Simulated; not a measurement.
# Ti on several prototypes: ranking of structure types by relaxed energy

A script is to give a ranking of structure types by relaxed energy; the system is Ti on several prototypes.

Program: an electronic-structure code through its Python package. Level of theory: DFT r2SCAN, plane waves, PAW. These are calculated values, not measurements.

## 1. The system

Ti Fd-3m: It takes space group Fd-3m (No. 227, cubic). Conventional cell: a = 5.680 Å, b = 5.680 Å, c = 5.680 Å, α = 90.00°, β = 90.00°, γ = 90.00°. Around Ti (site symmetry -43m) lie 4 Ti at 2.46 Å.

Ti P6_3/mmc: The structure is hexagonal, space group P6_3/mmc (No. 194). Conventional cell: a = 2.920 Å, b = 2.920 Å, c = 4.768 Å, α = 90.00°, β = 90.00°, γ = 120.00°. Ti (site symmetry -6m2) is surrounded by 12 Ti at 2.92 Å.

Ti Pm-3m: Symmetry: Pm-3m, No. 221, cubic system. The conventional cell has a = 2.690 Å, b = 2.690 Å, c = 2.690 Å, α = 90.00°, β = 90.00°, γ = 90.00°. Ti (site symmetry m-3m) is surrounded by 6 Ti at 2.69 Å.

The script holds or builds the structure itself.

## 2. Script

prototypes_ti.py

```python
import csv
import logging
import sys

import dft as az
import numpy as np

logging.basicConfig(stream=sys.stdout, format="%(levelname)s %(message)s")
logger = logging.getLogger("calc")
logger.setLevel(logging.INFO)


def diamond(first, a):
    return (
        az.Lattice.fcc(a)
        .space_group(227, origin_choice=1)
        .atom(first, [0, 0, 0])
        .primitive()
    )


def hcp(A, a):
    return (
        az.Lattice.from_parameters(a, a, 1.633 * a, alpha=90, beta=90, gamma=120)
        .space_group(194)
        .atom(A, [1 / 3, 2 / 3, 0.25])
    )


def sc(A, a):
    return (
        az.Lattice.cubic(a)
        .space_group(221)
        .atom(A, [0, 0, 0])
    )


def ground_state(name, crystal):
    calc = crystal.calculation()
    calc = calc.functional("r2scan")
    calc = calc.basis(550)
    calc = calc.kpoints(spacing=0.14)
    calc = calc.occupations("fermi_dirac", width=0.1)
    calc = calc.stress()
    calc = calc.band_table()
    calc = calc.relax(force_tolerance=0.03, max_steps=60, cell=True)
    return calc.run()

def relaxed_twice(name, crystal):
    # the second pass draws mesh and plane waves anew for the relaxed cell
    first = ground_state(name, crystal)
    again = az.Crystal(lattice=az.Lattice.of(first.lattice.cell_ang))
    for site in first.report["lattice"]["sites"]:
        again = again.atom(site["symbol"], site["position_frac"])
    return ground_state(name, again)


def pressure_gpa(outcome):
    return float(np.trace(outcome.report["stress_gpa"]) / 3)


def volume_per_atom(outcome):
    return abs(np.linalg.det(outcome.lattice.cell_ang)) / len(outcome.lattice.sites)


def main() -> None:
    phases = {}
    phases["diamond"] = diamond("Ti", 5.68)
    phases["hcp"] = hcp("Ti", 2.92)
    phases["sc"] = sc("Ti", 2.69)

    done = {}
    for name, crystal in phases.items():
        done[name] = relaxed_twice(name, crystal)
        logger.info(f"{name}: {done[name].report['energy_sigma0_ev']:.4f} eV, {len(done[name].lattice.sites)} atoms")

    energy = {name: o.report["energy_sigma0_ev"] / len(o.lattice.sites) for name, o in done.items()}
    lowest = min(energy.values())
    rows = [(name, len(o.lattice.sites), 1000 * (energy[name] - lowest), pressure_gpa(o), volume_per_atom(o)) for name, o in done.items()]
    rows.sort(key=lambda row: row[2])
    with open("prototypes.csv", "w", newline="") as handle:
        writer = csv.writer(handle)
        writer.writerow(["phase", "atoms", "dE (meV/atom)", "P (GPa)", "V (A^3/atom)"])
        writer.writerows([round(v, 4) if isinstance(v, float) else v for v in row] for row in rows)
    print(open("prototypes.csv").read())
    print("order:", " < ".join(row[0] for row in rows))


if __name__ == "__main__":
    main()
```

## 3. The calls as engine input

The engine receives this input (first run):

```yaml
crystal:
  lattice:
    bravais: fcc
    a: 5.68
  space_group: 227
  setting:
    origin_choice: 1
  atoms:
    - { symbol: Ti, position: [0.0, 0.0, 0.0] }
  reduce_to_primitive: true
basis:
  ecutwfc: 550.0
kpoints:
  mp_grid:
    kspacing: 0.14
hamiltonian:
  xc: r2scan
scf:
  occupations:
    method: fermi_dirac
    width: 0.1
relax:
  f_tol: 0.03
  max_steps: 60
  cell: {}
output:
  stress: true
  eigenvalues: true
```

## 4. Launch

Launch:

```sh
$ python prototypes_ti.py
```

**Question.** Which of these structures comes out lowest, and how far apart are they?

As calculated:

| quantity | value |
| --- | --- |
| runs compared | 6 |
| lowest | run 4 (P6_3/mmc) |
| next above it by | 0.0 meV/atom |

By space group at the end of each run: P6_3/mmc (+0 meV an atom, 17.3 Å³), Pm-3m (+912 meV an atom, 18.1 Å³) and Fd-3m (+2576 meV an atom, 21.5 Å³). Measured lattice constant a of Ti: 2.9536 Å (298 K; “Impact of oxygen ordering on titanium lattice parameters”, 2024, arxiv:2402.07147). This calculation gives 2.936 Å (-0.6 %). 4 values of this kind are on record (2.9536 to 2.9646 Å); this one was drawn at random, colder ones first, those with a stated uncertainty first. Against the measured lattice constant c of Ti, 4.685 Å (298 K; “Impact of oxygen ordering on titanium lattice parameters”, 2024, arxiv:2402.07147), the calculated 4.641 Å is off by -0.9 %. 4 values of this kind are on record (4.685 to 4.7036 Å); this one was drawn at random, colder ones first, those with a stated uncertainty first. That is the cell relaxed with r2SCAN, without thermal expansion or zero-point motion. In run 3, over 3 moves the cell shrank by 1.6 % in volume, and the space group stayed P6_3/mmc. Run 4: The relaxation took 0 moves; the largest shift is 0.000 Å. The start was already close to the minimum. Pressure is positive in compression. The cells are built on prototypes, so they need not be phases found in nature. Rows bear the name of their start, and a relaxation keeps or raises the symmetry. Differences under 10 to 15 meV an atom lie within the error of mesh and functional.

**Sources of the measured values.**

From “Impact of oxygen ordering on titanium lattice parameters”, 2024, arxiv:2402.07147, for a bulk crystal of Ti at 298 K: lattice constant a 2.9536 ± 0.0001 Å; lattice constant c 4.685 ± 0.0001 Å.

Time and hardware: 7 timed runs behind this took 25 s to 5 min of wall time each (median 39 s), on one thread of Arm Neoverse V1. The hosts were shared with other jobs. The program was a development build.
